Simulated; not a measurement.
Crystal: ZrNbN2.

```
Nb Zr N
1.0
     1.61160    0.93046    5.17270
    -1.61160    0.93046    5.17270
     0.00000   -1.86092    5.17270
Nb Zr N
1 1 2
Direct
  0.00000 0.00000 0.00000
  0.50000 0.50000 0.50000
  0.25078 0.25078 0.25078
  0.74922 0.74922 0.74922
```

The cell comes from a database or a generator and needn't be the stable form of this composition.

```yaml
Program: an electronic-structure code
Task: single point
Functional: PBEsol
Potentials_or_basis: all-electron LAPW, scalar-relativistic
Cutoff: 297 eV (chosen from the basis error)
Basis_error_allowed: 0.001 eV/atom
k_mesh: 10 × 10 × 10
Occupations: fermi-dirac, width 0.05 eV
Spin: no spin polarisation
```

On this cell: pressure -12.5 GPa; largest force 0.088 eV/Å; band gap on the k mesh none (metal or under the smearing width).

The same run follows on a disturbed copy (atoms moved at random, drawn with an rms of 0.05 Å):

```xyz
4
Lattice="1.6116 0.9305 5.1727 -1.6116 0.9305 5.1727 0.0000 -1.8609 5.1727" Properties=species:S:1:pos:R:3 pbc="T T T"
Nb    0.0445   -0.0450    0.0068
Zr    0.0057   -0.0511    7.7251
N     0.0202   -0.0143    3.8833
N    -0.0099    0.0117   11.6536
```

Q: What does the disturbed cell give?

A: The energy (extrapolated to zero smearing) moves by +11.4 meV/atom; pressure -11.8 GPa; largest force 0.880 eV/Å; band gap on the k mesh none (metal or under the smearing width).

Forces in eV/Å, atoms in the order of the input:
```
Nb  -0.283  0.411 -0.014
Zr  -0.106  0.441  0.396
N    0.007 -0.233  0.114
N    0.382 -0.618 -0.496
```

Stress tensor (GPa, compression positive):
```
-12.21  -0.08  -0.25
 -0.08 -12.63   0.22
 -0.25   0.22 -10.49
```

Run times: of two timed runs behind this (PBEsol single point; inputs of 4 atoms), the shorter took 46 s of wall time and the longer 5.7 min, on 2 threads of Arm Neoverse V2. Launch command: `dft run input.yaml --threads 2 --pin off --max-ram 8192MiB --backend cpu --events-out ev --progress --plain --runs-dir out`. The hosts were shared, and the program was a development build.
